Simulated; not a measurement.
# BSiGeH (singlet): inputs that go wrong at a displaced geometry (v1)

2 inputs are run for BSiGeH (singlet) as typed; the log has to tell whether the result can be used and what must change.

Program: an electronic-structure code, Gaussian basis. Level of theory: the settings change from run to run. These are calculated values, not measurements.

18 further runs of the same task are left out: 4 that didn't finish, 14 set aside as unsound or not needed.

### Step 1. The geometry

The geometry is a PBE0/def2-TZVP stationary point (not a proven minimum) with its atoms shifted at random (size 0.040 Å). No spin-orbit coupling is included. The filled d shell of Ge may be among the frozen orbitals whatever the setting's name suggests; the logs give the count.

4 atoms, charge 0, spin multiplicity 1.

Atoms are counted from 1 here; the program's logs count them from 0.

Bond lengths: Ge1–B2 1.819 Å, Ge1–Si3 2.576 Å, Ge1–H4 1.524 Å, B2–Si3 1.855 Å. Angles: B2–Ge1–Si3 46.1°, B2–Ge1–H4 176.1°, Si3–Ge1–H4 137.3°, Ge1–B2–Si3 89.0°, Ge1–Si3–B2 44.9°.

### Step 2. Input 1

Contents of in.yaml:

```yaml
crystal:
  periodic: [false, false, false]
  atoms:
    - {symbol: Ge, position_ang: [-0.005918, -0.034412, 0.402276]}
    - {symbol: B, position_ang: [-0.006359, 0.611721, -0.311523]}
    - {symbol: Si, position_ang: [0.019024, -0.127096, -0.957484]}
    - {symbol: H, position_ang: [-0.035366, -0.539803, 1.029810]}
basis:
  gaussian: {orbitals: STO-3G}
correlation: {active_space: {window: {electrons: 2, orbitals: 3}, fixed_orbitals: true}}
```

Run with:

```
$ dft run in.yaml --threads 1 --pin off --events-out ev --progress --plain --max-ram 2393MiB
```

The log of the run:

```text
Functional definition: HF
  name "HF"
  cite "Fock, Z. Phys. 61, 126 (1930) doi:10.1007/BF01340294"
  parent pbe
  exchange = exact_x
  correlation = 0
355 factors; integrals over basis functions are off by at most 8.2e-5 eV
mean field evaluation 1: about -64174.2336 eV, gradient 3.4e1 eV
mean field evaluation 2: about -64174.2707 eV, gradient 3.4e1 eV
mean field evaluation 4: about -64177.0956 eV, gradient 2.2e0 eV
mean field evaluation 8: about -64177.1464 eV, gradient 3.0e-3 eV
mean field -64177.14637787 eV, -2358.4666285545 hartree, gradient 7.1e-7 eV, S^2 0.000000; 0 other end points of the search recorded, 0 dependent functions left out
reference -64177.14637787 eV, -2358.4666285545 hartree; 26, 26 occupied and 7, 7 virtual orbitals, 355 factors
state -64177.17315443 eV, -2358.4676125751 hartree
Total energy: -64177.17315443 eV, -2358.4676125751 hartree
```

Run time: 0.18 s. Hardware: 1 thread of Arm Neoverse V2, shared host.

What is wrong: The run converged, which proves nothing about the input. The coordinates are scaled by the bohr-ångström factor. The shortest distance is 0.81 Å, against 1.52 Å in the geometry of step 1. Its energy belongs to another geometry. To mend it, restore the coordinates in ångström.

### Step 3. Input 2

Contents of in.yaml:

```yaml
crystal:
  periodic: [false, false, false]
  atoms:
    - {symbol: Ge, position_ang: [0.037984, 1.205935, -0.588667]}
    - {symbol: B, position_ang: [-0.012016, 1.155935, -0.588667]}
    - {symbol: Si, position_ang: [0.035948, -0.240167, -1.809304]}
    - {symbol: H, position_ang: [-0.066829, -1.020035, 1.945976]}
basis:
  gaussian: {orbitals: STO-3G}
magnetization: {spin_polarized: false}
correlation: {method: ccsdt, electrons: outside_noble_gas}
accuracy: high
```

Launched as before.

The log of the run, cut to the lines that bear on the results:

```text
Functional definition: HF
  name "HF"
  cite "Fock, Z. Phys. 61, 126 (1930) doi:10.1007/BF01340294"
  parent pbe
[...]
527 factors; integrals over basis functions are off by at most 1.5e-8 eV
[...]
mean field -44406.78556556 eV, -1631.9192695341 hartree, gradient 6.8e-9 eV, S^2 0.000000; 7 other end points of the search recorded, 0 dependent functions left out; unrestricted orbitals would lower it
[...]
determinant -44406.78556556 eV, -1631.9192695341 hartree, with singles and doubles -44408.42483692 eV, -1631.9795116454 hartree
determinant -44406.27527163 eV, -1631.9005165781 hartree, with singles and doubles -44408.09286348 eV, -1631.9673118463 hartree
determinant -44406.78556556 eV, -1631.9192695341 hartree, with singles and doubles -44409.52612199 eV, -1632.0199831250 hartree
determinant -44406.27527163 eV, -1631.9005165781 hartree, with singles and doubles -44409.08623994 eV, -1632.0038177580 hartree
unrestricted determinant -44409.20158349 eV, -1632.0080565553 hartree, S^2 1.0999
20 core orbitals not correlated: weight in the atoms' cores, before any rotation towards them, 0.302 or more for the frozen orbitals, at most 0.049 for the correlated occupied ones
reference -44406.78556556 eV, -1631.9192695341 hartree; 6, 6 occupied and 7, 7 virtual orbitals, 527 factors
second order -1.38300894 eV of doubles, -0.00000000 eV of singles
cycle   1  -1.18665340 eV  change   -4.1e-2 eV  update   2.3e-1
[...]
cycle  86  -2.83365417 eV  change  -1.2e-10 eV  update  8.3e-11
WARN: these amplitudes may be one of several solutions (largest doubles amplitude 1.45, level shift 4.03 eV)
Total energy: -44409.61921973 eV, -1632.0234044042 hartree
```

Run time: 6 s. Hardware: 1 thread of Arm Neoverse V2, shared host.

**Diagnosis.** The run converged, which proves nothing about the input. One atom lies on top of another. The shortest distance is 0.07 Å, against 1.52 Å in the geometry of step 1. Its energy belongs to another geometry. To mend it, restore its position.

### Step 4. Summary

| input | level | ended | cause | time |
| --- | --- | --- | --- | --- |
| 1 | CASCI(2,3)/STO-3G | converged | the coordinates are scaled by the bohr-ångström factor | 0.18 s |
| 2 | CCSDT on RHF/STO-3G | converged | one atom lies on top of another | 6 s |

2 converged. The input that converges on a wrong geometry or spin is the dangerous one: no error points at it, so geometry and ⟨S²⟩ have to be checked.
